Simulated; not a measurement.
# GeBr4: a trial structure relaxed, part 2 of 4

Where does GeBr4 go from the start given, structure listed in a database for this formula (Pa-3, No. 205)?

DFT PBE, scalar-relativistic, plane waves, PAW.

### Step 3. Relaxing cell and atoms

The input, input.yaml:

```yaml
crystal:
  lattice:
    - [11.31673563, 0.0, 0.0]
    - [0.0, 11.31673563, 0.0]
    - [0.0, 0.0, 11.31673563]
  atoms:
    - { symbol: Ge, position: [0.86890426, 0.63109574, 0.36890426] }
    - { symbol: Ge, position: [0.13109574, 0.36890426, 0.63109574] }
    - { symbol: Ge, position: [0.36890426, 0.86890426, 0.63109574] }
    - { symbol: Ge, position: [0.63109574, 0.36890426, 0.86890426] }
    - { symbol: Ge, position: [0.63109574, 0.13109574, 0.36890426] }
    - { symbol: Ge, position: [0.36890426, 0.63109574, 0.13109574] }
    - { symbol: Ge, position: [0.13109574, 0.13109574, 0.13109574] }
    - { symbol: Ge, position: [0.86890426, 0.86890426, 0.86890426] }
    - { symbol: Br, position: [0.49343014, 0.75189985, 0.52339665] }
    - { symbol: Br, position: [0.24810015, 0.02339665, 0.00656986] }
    - { symbol: Br, position: [0.75189985, 0.52339665, 0.49343014] }
    - { symbol: Br, position: [0.24810015, 0.47660335, 0.50656986] }
    - { symbol: Br, position: [0.47660335, 0.99343014, 0.74810015] }
    - { symbol: Br, position: [0.00656986, 0.24810015, 0.02339665] }
    - { symbol: Br, position: [0.50656986, 0.24810015, 0.47660335] }
    - { symbol: Br, position: [0.74810015, 0.47660335, 0.99343014] }
    - { symbol: Br, position: [0.25255636, 0.75255636, 0.74744364] }
    - { symbol: Br, position: [0.02339665, 0.49343014, 0.74810015] }
    - { symbol: Br, position: [0.52339665, 0.49343014, 0.75189985] }
    - { symbol: Br, position: [0.97660335, 0.99343014, 0.75189985] }
    - { symbol: Br, position: [0.75255636, 0.75255636, 0.75255636] }
    - { symbol: Br, position: [0.97660335, 0.50656986, 0.25189985] }
    - { symbol: Br, position: [0.24744364, 0.24744364, 0.24744364] }
    - { symbol: Br, position: [0.52339665, 0.00656986, 0.25189985] }
    - { symbol: Br, position: [0.99343014, 0.74810015, 0.47660335] }
    - { symbol: Br, position: [0.02339665, 0.00656986, 0.24810015] }
    - { symbol: Br, position: [0.74744364, 0.25255636, 0.75255636] }
    - { symbol: Br, position: [0.50656986, 0.25189985, 0.97660335] }
    - { symbol: Br, position: [0.75255636, 0.74744364, 0.25255636] }
    - { symbol: Br, position: [0.25189985, 0.97660335, 0.50656986] }
    - { symbol: Br, position: [0.74810015, 0.02339665, 0.49343014] }
    - { symbol: Br, position: [0.74744364, 0.24744364, 0.25255636] }
    - { symbol: Br, position: [0.99343014, 0.75189985, 0.97660335] }
    - { symbol: Br, position: [0.25189985, 0.52339665, 0.00656986] }
    - { symbol: Br, position: [0.75189985, 0.97660335, 0.99343014] }
    - { symbol: Br, position: [0.47660335, 0.50656986, 0.24810015] }
    - { symbol: Br, position: [0.24744364, 0.25255636, 0.74744364] }
    - { symbol: Br, position: [0.25255636, 0.74744364, 0.24744364] }
    - { symbol: Br, position: [0.49343014, 0.74810015, 0.02339665] }
    - { symbol: Br, position: [0.00656986, 0.25189985, 0.52339665] }
basis:
  ecutwfc: 420
kpoints:
  mp_grid: { grid: [2, 2, 2] }
hamiltonian:
  xc: pbe
scf:
  occupations: { method: gaussian, width: 0.02 }
output:
  forces: true
  stress: true
  eigenvalues: true
relax:
  adjacent_minimum: "off"
  f_tol: 0.01
  max_steps: 80
  cell: { stress_tol: 0.05 }
```

On the command line:

```bash
$ dft run input.yaml --threads 4 --pin off --max-ram 10240MiB --backend cpu --events-out ev --progress --plain --runs-dir out
```

What it wrote:

```text
Warning: RAYON_NUM_THREADS=4 ignored (pool sized by the plan → 4); use --threads N
Engine: dft, aarch64-unknown-linux-gnu
Pseudopotentials: kind: paw
Pseudopotential: Ge, paw, valence charge 14, recommended cutoff 420 eV (normal), Ge.paw
Pseudopotential: Br, paw, valence charge 7, recommended cutoff 420 eV (normal), Br.paw
Functional definition: PBE
  parameter kappa = 0.804
  parameter beta = 0.06672455060314922
  exchange = pbe_x(kappa = kappa, mu = beta*pi^2/3)
  correlation = pbe_c(beta = beta)
Crystal: 40 atoms, lattice volume = 1449.317 Å³
Basis set: ecut = 420 eV, 28353 PW (Γ), exchange–correlation on 160×160×160 points (8 copies of the dense FFT grid, shifted against one another)
Bands: 208, of which v1, the nominal top of the filled ones, is band 168 counted from 1 (167 counted from 0)
Symmetry: 24 space group operations
Space group: Pa-3 (ITA 205), of the structure as read, at distance tolerance 1.1e-4 Å
k-points: 4 of 8
Non-local potential: Ge, projectors of the file, l = 0: 2, l = 1: 2, l = 2: 3, l = 3: 1
Non-local potential: Br, projectors of the file, l = 0: 2, l = 1: 2, l = 2: 2
PAW form: soft (Blöchl's): semilocal exchange-correlation on the pseudo side does not see the compensation charge
PAW one-centre angular grid: Ge, 590 points (default); XC on 64 Gauss nodes
PAW one-centre angular grid: Br, 110 points (default); XC on 64 Gauss nodes
Initial density: superposition of atomic densities (neutral atoms: chi_scale 0, normalization atom), corrected by the library's trained network
Initial wavefunctions: pseudopotential atomic-orbital guess
Functional: x = pbe(κ = 0.804, μ = 0.2195149727645171), c = pbe(β = 0.06672455060314922)
SCF iter   1: F=—  HF=-123446.210187 eV  |F-HF|=—  |Δ(HF+E_count)|=         —  Δρ=8.10e-4  dr2=1.37e-2  ethr=1.77e-3  ⟨swp⟩=7.0  Hψ=3662  notcnv=0  defer=20
preconditioner: auto → Resta (q_TF=auto, 2.138 Å⁻¹)  ε∞=3.2  [insulator: Δε(μ)=3.047 eV  Ē_g=10.516 eV  σ=0.020 eV  W_gap=1.00  n_scr=250 (ndim 8)  ℏωp=15.6 eV  f_vac=0.084  D(μ)=0.00/eV (n_scr^D=0)  ε∞_Penn≈3.2]
SCF iter   2: F=—  HF=-123446.240815 eV  |F-HF|=—  |Δ(HF+E_count)|=   3.06e-2  Δρ=4.63e-4  dr2=2.93e-3  ethr=4.08e-6  ⟨swp⟩=3.0  Hψ=2032  notcnv=0  defer=124
SCF iter   3: F=—  HF=-123446.241374 eV  |F-HF|=—  |Δ(HF+E_count)|=   5.60e-4  Δρ=2.51e-4  dr2=6.66e-4  ethr=8.73e-7  ⟨swp⟩=3.0  Hψ=1472  notcnv=0  defer=124
SCF iter   4: F=—  HF=-123446.242256 eV  |F-HF|=—  |Δ(HF+E_count)|=   8.82e-4  Δρ=4.26e-5  dr2=5.97e-5  ethr=1.98e-7  ⟨swp⟩=2.0  Hψ=1184  notcnv=0  defer=124
SCF iter   5: F=—  HF=-123446.240426 eV  |F-HF|=—  |Δ(HF+E_count)|=   1.83e-3  Δρ=2.40e-5  dr2=1.22e-5  ethr=1.78e-8  ⟨swp⟩=2.0  Hψ=988  notcnv=0  defer=124
SCF iter   6: F=—  HF=-123446.240426 eV  |F-HF|=—  |Δ(HF+E_count)|=   9.73e-8  Δρ=1.06e-5  dr2=3.74e-6  ethr=3.64e-9  ⟨swp⟩=2.0  Hψ=1189  notcnv=0  defer=124
SCF iter   7: F=—  HF=-123446.240426 eV  |F-HF|=—  |Δ(HF+E_count)|=   5.62e-7  Δρ=3.51e-6  dr2=2.20e-7  ethr=1.11e-9  ⟨swp⟩=2.0  Hψ=1340  notcnv=0  defer=124
SCF iter   8: F=-123446.240426 eV  HF=-123446.240426 eV  |F-HF|=1.98e-9  |Δ(HF+E_count)|=   6.91e-9  Δρ=4.96e-7  dr2=4.22e-9  ethr=2.98e-11  ⟨swp⟩=15.8  Hψ=4707  notcnv=0
SCF 1 converged in 8 iterations: F = -123446.240426 eV  dr2 = 4.22e-9
relax step   1: F+E_penalty+E_count = -123446.24042577 eV  Δ(F+E_penalty+E_count) = +0.000e0 eV  max|allowed force component| = 1.742e-1 eV/Å  Δτ_max = 0.0000 Å  P = +1.530 GPa  Ω = 1449.317 Å³  (8 SCF iters, dr2 threshold 1.00e-7 eV, accepted)
[... from here on, the SCF cycles and remarks between the steps are left out ...]
relax step   2: F+E_penalty+E_count = -123446.90341123 eV  Δ(F+E_penalty+E_count) = -6.630e-1 eV  max|allowed force component| = 5.508e-2 eV/Å  Δτ_max = 0.0933 Å  P = +0.345 GPa  Ω = 1671.266 Å³  energy of the carried Pulay correction = -1.757e-2 eV  (7 SCF iters, dr2 threshold 4.00e-6 eV, accepted)
relax step   3: F+E_penalty+E_count = -123446.97506895 eV  Δ(F+E_penalty+E_count) = -7.166e-2 eV  max|allowed force component| = 1.549e-2 eV/Å  Δτ_max = 0.1004 Å  P = +0.107 GPa  Ω = 1750.686 Å³  energy of the carried Pulay correction = -2.326e-2 eV  (7 SCF iters, dr2 threshold 2.98e-7 eV, accepted)
relax step   4: F+E_penalty+E_count = -123446.98320448 eV  Δ(F+E_penalty+E_count) = -8.136e-3 eV  max|allowed force component| = 7.997e-3 eV/Å  Δτ_max = 0.0316 Å  P = -0.005 GPa  Ω = 1817.196 Å³  energy of the carried Pulay correction = -2.783e-2 eV  (8 SCF iters, dr2 threshold 2.84e-8 eV, accepted)
relax step   5: F+E_penalty+E_count = -123446.98491397 eV  Δ(F+E_penalty+E_count) = -1.709e-3 eV  max|allowed force component| = 6.469e-3 eV/Å  Δτ_max = 0.0119 Å  P = -0.003 GPa  Ω = 1809.208 Å³  energy of the carried Pulay correction = -2.729e-2 eV  (9 SCF iters, accepted)
relax step   6: F+E_penalty+E_count = -123446.98578450 eV  Δ(F+E_penalty+E_count) = -8.705e-4 eV  max|allowed force component| = 3.384e-3 eV/Å  Δτ_max = 0.0052 Å  P = -0.002 GPa  Ω = 1805.641 Å³  energy of the carried Pulay correction = -2.705e-2 eV  (8 SCF iters, accepted)
relax step   7: F+E_penalty+E_count = -123446.98646515 eV  Δ(F+E_penalty+E_count) = -6.806e-4 eV  max|allowed force component| = 4.435e-3 eV/Å  Δτ_max = 0.0086 Å  P = -0.004 GPa  Ω = 1804.834 Å³  energy of the carried Pulay correction = -2.699e-2 eV  (8 SCF iters, accepted)
relax step   8: F+E_penalty+E_count = -123447.03929756 eV  Δ(F+E_penalty+E_count) = -5.283e-2 eV  max|allowed force component| = 5.101e-3 eV/Å  Δτ_max = 0.0000 Å  P = +0.047 GPa  Ω = 1804.834 Å³  stress off target by 4.75e-2 GPa  SCF on the basis re-selected at this cell (its energy is not comparable with the rows above)  (9 SCF iters)
basis re-selected at this cell: Δ(F+E_penalty+E_count) = -5.283e-2 eV, ΔP = +0.052 GPa vs the last step (what re-selecting the basis moved, of the pressure what is left beyond the Pulay correction that the steps carried, after the strain that the cell walked since its last selection, with what the two solves' SCF thresholds leave and, on support functions, any second-order correction that the steps lacked; it is no measure of the basis error at this ecutwfc). The dense FFT grid was sized anew with the basis: this SCF ran on 90×90×90 points, the steps before it on 80×80×80, so part of this shift can come from that change (see relax.cell in the input reference). This SCF's stress stands 4.75e-2 GPa from its target on what of the cell is left free (relax.cell.stress_tol is 5.00e-2 GPa) and its largest allowed force component is 5.10e-3 eV/Å (relax.f_tol is 1.00e-2 eV/Å): within both
SCF converged after 9 iterations
Free energy (F): -123447.039298 eV
Harris-Foulkes:  -123447.039298 eV  (|F-HF|=1.75e-10)
Internal energy: -123447.039298 eV  (E = F + TS)
E sigma→0 (E₀):  -123447.039298 eV
Fermi energy:    0.292411 eV
--- Per-component energies (eV) ---
  E_band       = -3469.032492
  E_kinetic    = 5112.499569
  E_local      = -39861.271343  (includes V_loc(G=0)·N_el)
  E_nonlocal   = 5617.797084
  E_hartree    = 16175.886089
  E_xc         = -9028.577734
  E_vxc        = -3778.616484  (∫ρ·V_xc dr)
  E_paw        = -88076.398604  (= ΣΔE_a)
  E_vpaw       = -2911.218164  (= ΣTr[D̂ρ^β])
  E_aug_tail   = 0.002006  (compensation charges beyond the density's cutoff)
  E_ewald      = -13386.976365
  E_smearing   = -0.000000  (= −TS)
  E_closure    = -0.000000  (closes the sum)
  Σ components = -123447.039298   (vs F -123447.039298, Δ=0.00e0)
--- Forces (eV/Å), atoms counted from 1 ---
  atom   1  Ge    -0.00110057     0.00110057    -0.00110057
  atom   2  Ge     0.00110057    -0.00110057     0.00110057
  atom   3  Ge    -0.00110057    -0.00110057     0.00110057
  atom   4  Ge     0.00110057    -0.00110057    -0.00110057
  atom   5  Ge     0.00110057     0.00110057    -0.00110057
  atom   6  Ge    -0.00110057     0.00110057     0.00110057
  atom   7  Ge     0.00110057     0.00110057     0.00110057
  atom   8  Ge    -0.00110057    -0.00110057    -0.00110057
  atom   9  Br    -0.00055036     0.00113743     0.00361152
  atom  10  Br    -0.00113743     0.00361152     0.00055036
  atom  11  Br     0.00113743     0.00361152    -0.00055036
  atom  12  Br    -0.00113743    -0.00361152     0.00055036
  atom  13  Br    -0.00361152    -0.00055036    -0.00113743
  atom  14  Br     0.00055036    -0.00113743     0.00361152
  atom  15  Br     0.00055036    -0.00113743    -0.00361152
  atom  16  Br    -0.00113743    -0.00361152    -0.00055036
  atom  17  Br     0.00510134     0.00510134    -0.00510134
  atom  18  Br     0.00361152    -0.00055036    -0.00113743
  atom  19  Br     0.00361152    -0.00055036     0.00113743
  atom  20  Br    -0.00361152    -0.00055036     0.00113743
  atom  21  Br     0.00510134     0.00510134     0.00510134
  atom  22  Br    -0.00361152     0.00055036     0.00113743
  atom  23  Br    -0.00510134    -0.00510134    -0.00510134
  atom  24  Br     0.00361152     0.00055036     0.00113743
  atom  25  Br    -0.00055036    -0.00113743    -0.00361152
  atom  26  Br     0.00361152     0.00055036    -0.00113743
  atom  27  Br    -0.00510134     0.00510134     0.00510134
  atom  28  Br     0.00055036     0.00113743    -0.00361152
  atom  29  Br     0.00510134    -0.00510134     0.00510134
  atom  30  Br     0.00113743    -0.00361152     0.00055036
  atom  31  Br    -0.00113743     0.00361152    -0.00055036
  atom  32  Br    -0.00510134    -0.00510134     0.00510134
  atom  33  Br    -0.00055036     0.00113743    -0.00361152
  atom  34  Br     0.00113743     0.00361152     0.00055036
  atom  35  Br     0.00113743    -0.00361152    -0.00055036
  atom  36  Br    -0.00361152     0.00055036    -0.00113743
  atom  37  Br    -0.00510134     0.00510134    -0.00510134
  atom  38  Br     0.00510134    -0.00510134    -0.00510134
  atom  39  Br    -0.00055036    -0.00113743     0.00361152
  atom  40  Br     0.00055036     0.00113743     0.00361152
  max |Σ_I F_I| component: 3.47e-18 eV/Å
--- Stress (GPa, compression-positive) ---
        0.047452       0.000000      -0.000000
        0.000000       0.047452       0.000000
       -0.000000       0.000000       0.047452
  P = ⅓ Tr σ = 0.0475 GPa (0.475 kbar)
--- Band table (eV) ---
  k-point 0: bands = ["-25.2176", "-25.2176", "-25.2176", "-25.2176", "-25.2176", "-25.2176", "-25.2176", "-25.2176", "-25.2176", "-25.2176", "-25.2176", "-25.2176", "-25.2176", "-25.2176", "-25.2176", "-25.2176", "-25.2173", "-25.2173", "-25.2173", "-25.2173", "-25.2173", "-25.2173", "-25.2173", "-25.2173", "-25.1692", "-25.1692", "-25.1692", "-25.1692", "-25.1692", "-25.1692", "-25.1692", "-25.1692", "-25.1692", "-25.1692", "-25.1692", "-25.1692", "-25.1692", "-25.1692", "-25.1692", "-25.1692", "-15.1359", "-15.0871", "-15.0871", "-15.0871", "-15.0785", "-15.0785", "-15.0785", "-15.0701", "-14.2468", "-14.2468", "-14.2468", "-14.2314", "-14.2314", "-14.2314", "-14.2234", "-14.2149", "-14.2149", "-14.2149", "-14.2115", "-14.2115", "-14.2031", "-14.2031", "-14.2031", "-14.1926", "-14.1926", "-14.1900", "-14.1900", "-14.1900", "-14.1791", "-14.1791", "-14.1791", "-14.1756", "-8.0635", "-7.9997", "-7.9997", "-7.9997", "-7.9923", "-7.9859", "-7.9859", "-7.9859", "-4.0828", "-4.0828", "-4.0828", "-4.0267", "-4.0264", "-4.0264", "-4.0264", "-4.0069", "-3.9663", "-3.9663", "-3.9663", "-3.9605", "-3.9605", "-3.9342", "-3.9342", "-3.9342", "-3.9157", "-3.9157", "-3.9157", "-3.8906", "-3.8906", "-3.8567", "-3.8567", "-3.8567", "-2.2440", "-2.2440", "-2.2440", "-2.0966", "-2.0966", "-2.0966", "-2.0851", "-2.0851", "-2.0688", "-2.0688", "-2.0688", "-2.0472", "-2.0472", "-2.0466", "-2.0466", "-2.0466", "-1.9171", "-1.9171", "-1.9171", "-1.8824", "-1.8718", "-1.8718", "-1.8718", "-1.7935", "-1.7935", "-1.7935", "-1.7866", "-1.7866", "-1.6595", "-1.6595", "-1.6595", "-1.6340", "-1.6340", "-1.6340", "-1.5996", "-1.5996", "-1.5964", "-1.4683", "-1.4509", "-1.4509", "-1.4509", "-1.4030", "-1.4030", "-1.4030", "-1.3717", "-1.3570", "-1.3570", "-1.3570", "-1.2977", "-1.2977", "-1.2977", "-1.2596", "-1.2596", "-1.2596", "-1.2298", "-1.2298", "-1.2264", "-1.2264", "-1.2149", "-1.2149", "-1.2149", "-1.1840", "-1.1840", "-1.1840", "1.7687", "2.0041", "2.0041", "2.0041", "2.0346", "2.0455", "2.0455", "2.0455", "4.3971", "4.5511", "4.5511", "4.6192", "4.6192", "4.6192", "4.7459", "4.7459", "4.7459", "4.7801", "4.8400", "4.8400", "4.8400", "4.9108", "4.9108", "4.9108", "4.9429", "4.9429", "5.0455", "5.0455", "5.0455", "5.0677", "5.0677", "5.0677", "5.1551", "6.5309", "6.5309", "6.5309", "6.5963", "6.5963", "6.5963", "6.9606"]
[... 3 lines left out ...]
--- Relaxed structure (7 steps of the walk, 7 accepted, 1 SCFs on fresh bases) ---
  F+E_penalty+E_count = -123447.03929756 eV   max|allowed force component| = 5.101e-3 eV/Å   (the final SCF, on the basis selected at the relaxed cell)
  cell:  # Å, volume = 1804.8339 Å³
    - [12.17528349781071, 1.5407439555097885e-33, 1.0271626370065257e-33]
    - [9.308661397871641e-34, 12.17528349781071, 0.0]
    - [-1.2839532962581572e-34, 0.0, 12.17528349781071]
  atoms:
    - { symbol: Ge, position: [0.863501369826909, 0.636498630173091, 0.36350136982690884] }
    - { symbol: Ge, position: [0.13649863017309102, 0.36350136982690884, 0.636498630173091] }
    - { symbol: Ge, position: [0.36350136982690884, 0.863501369826909, 0.636498630173091] }
    - { symbol: Ge, position: [0.636498630173091, 0.36350136982690884, 0.863501369826909] }
    - { symbol: Ge, position: [0.636498630173091, 0.13649863017309102, 0.36350136982690884] }
    - { symbol: Ge, position: [0.36350136982690884, 0.636498630173091, 0.13649863017309102] }
    - { symbol: Ge, position: [0.13649863017309102, 0.13649863017309102, 0.13649863017309102] }
    - { symbol: Ge, position: [0.863501369826909, 0.863501369826909, 0.863501369826909] }
    - { symbol: Br, position: [0.48256891455827094, 0.7545906171519828, 0.5368616187200895] }
    - { symbol: Br, position: [0.24540938284801694, 0.036861618720089626, 0.017431085441729145] }
    - { symbol: Br, position: [0.7545906171519828, 0.5368616187200895, 0.48256891455827094] }
    - { symbol: Br, position: [0.24540938284801694, 0.46313838127991036, 0.5174310854417291] }
    - { symbol: Br, position: [0.46313838127991036, 0.9825689145582704, 0.7454093828480169] }
    - { symbol: Br, position: [0.01743108544172915, 0.24540938284801694, 0.036861618720089626] }
    - { symbol: Br, position: [0.5174310854417291, 0.24540938284801694, 0.46313838127991036] }
    - { symbol: Br, position: [0.7454093828480169, 0.46313838127991036, 0.9825689145582704] }
    - { symbol: Br, position: [0.25426204114357076, 0.7542620411435711, 0.7457379588564288] }
    - { symbol: Br, position: [0.036861618720089626, 0.48256891455827094, 0.7454093828480169] }
    - { symbol: Br, position: [0.5368616187200895, 0.48256891455827094, 0.7545906171519828] }
    - { symbol: Br, position: [0.9631383812799101, 0.9825689145582704, 0.7545906171519828] }
    - { symbol: Br, position: [0.7542620411435711, 0.7542620411435711, 0.7542620411435711] }
    - { symbol: Br, position: [0.9631383812799101, 0.5174310854417291, 0.254590617151983] }
    - { symbol: Br, position: [0.24573795885642916, 0.24573795885642916, 0.24573795885642916] }
    - { symbol: Br, position: [0.5368616187200895, 0.017431085441729142, 0.254590617151983] }
    - { symbol: Br, position: [0.9825689145582704, 0.7454093828480169, 0.46313838127991036] }
    - { symbol: Br, position: [0.03686161872008963, 0.017431085441729142, 0.24540938284801694] }
    - { symbol: Br, position: [0.7457379588564288, 0.25426204114357076, 0.7542620411435711] }
    - { symbol: Br, position: [0.5174310854417291, 0.254590617151983, 0.9631383812799101] }
    - { symbol: Br, position: [0.7542620411435711, 0.7457379588564288, 0.25426204114357076] }
    - { symbol: Br, position: [0.254590617151983, 0.9631383812799101, 0.5174310854417291] }
    - { symbol: Br, position: [0.7454093828480169, 0.036861618720089626, 0.48256891455827094] }
    - { symbol: Br, position: [0.7457379588564288, 0.24573795885642916, 0.25426204114357076] }
    - { symbol: Br, position: [0.9825689145582704, 0.7545906171519828, 0.9631383812799101] }
    - { symbol: Br, position: [0.254590617151983, 0.5368616187200895, 0.017431085441729145] }
    - { symbol: Br, position: [0.7545906171519828, 0.9631383812799101, 0.9825689145582704] }
    - { symbol: Br, position: [0.46313838127991036, 0.5174310854417291, 0.24540938284801694] }
    - { symbol: Br, position: [0.24573795885642916, 0.25426204114357076, 0.7457379588564288] }
    - { symbol: Br, position: [0.25426204114357076, 0.7457379588564288, 0.24573795885642916] }
    - { symbol: Br, position: [0.48256891455827094, 0.7454093828480169, 0.036861618720089626] }
    - { symbol: Br, position: [0.017431085441729145, 0.254590617151983, 0.5368616187200895] }
```

Run time: 5 min. Hardware: 4 threads of Arm Neoverse V2, shared host; peak memory 6.5 GiB.

Step by step:

```
step  E - E(step 1) (eV/cell)  largest force component (eV/Å)  pressure (GPa)  volume (Å³)
   1                   0.0000                          0.1742            1.53      1449.32
   2                  -0.6630                          0.0551            0.35      1671.27
   3                  -0.7346                          0.0155            0.11      1750.69
   4                  -0.7428                          0.0080            0.00      1817.20
   5                  -0.7445                          0.0065            0.00      1809.21
   6                  -0.7454                          0.0034            0.00      1805.64
   7                  -0.7460                          0.0044            0.00      1804.83
   8                  -0.7989                          0.0051            0.05      1804.83
```

Step 1 is the start. Step 8 repeats the geometry before it on a plane-wave basis chosen anew for that cell, so its energy need not be comparable with the rows above.

|  | before | after | change |
| --- | --- | --- | --- |
| a (Å) | 11.317 | 12.175 | +7.6 % |
| b (Å) | 11.317 | 12.175 | +7.6 % |
| c (Å) | 11.317 | 12.175 | +7.6 % |
| volume (Å³/atom) | 36.23 | 45.12 | +24.5 % |
| shortest distance (Å) | 2.281 | 2.304 | +1.0 % |
| space group (0.01 Å) | Pa-3 | Pa-3 | same |

The end holds layers, chains or molecules that no bond joins, and this functional has no dispersion term, so the space between them comes out too large.

The run keeps the 24 symmetry operations of the start, so it could not have lowered the symmetry.

(Continued in part 3 of 4.)
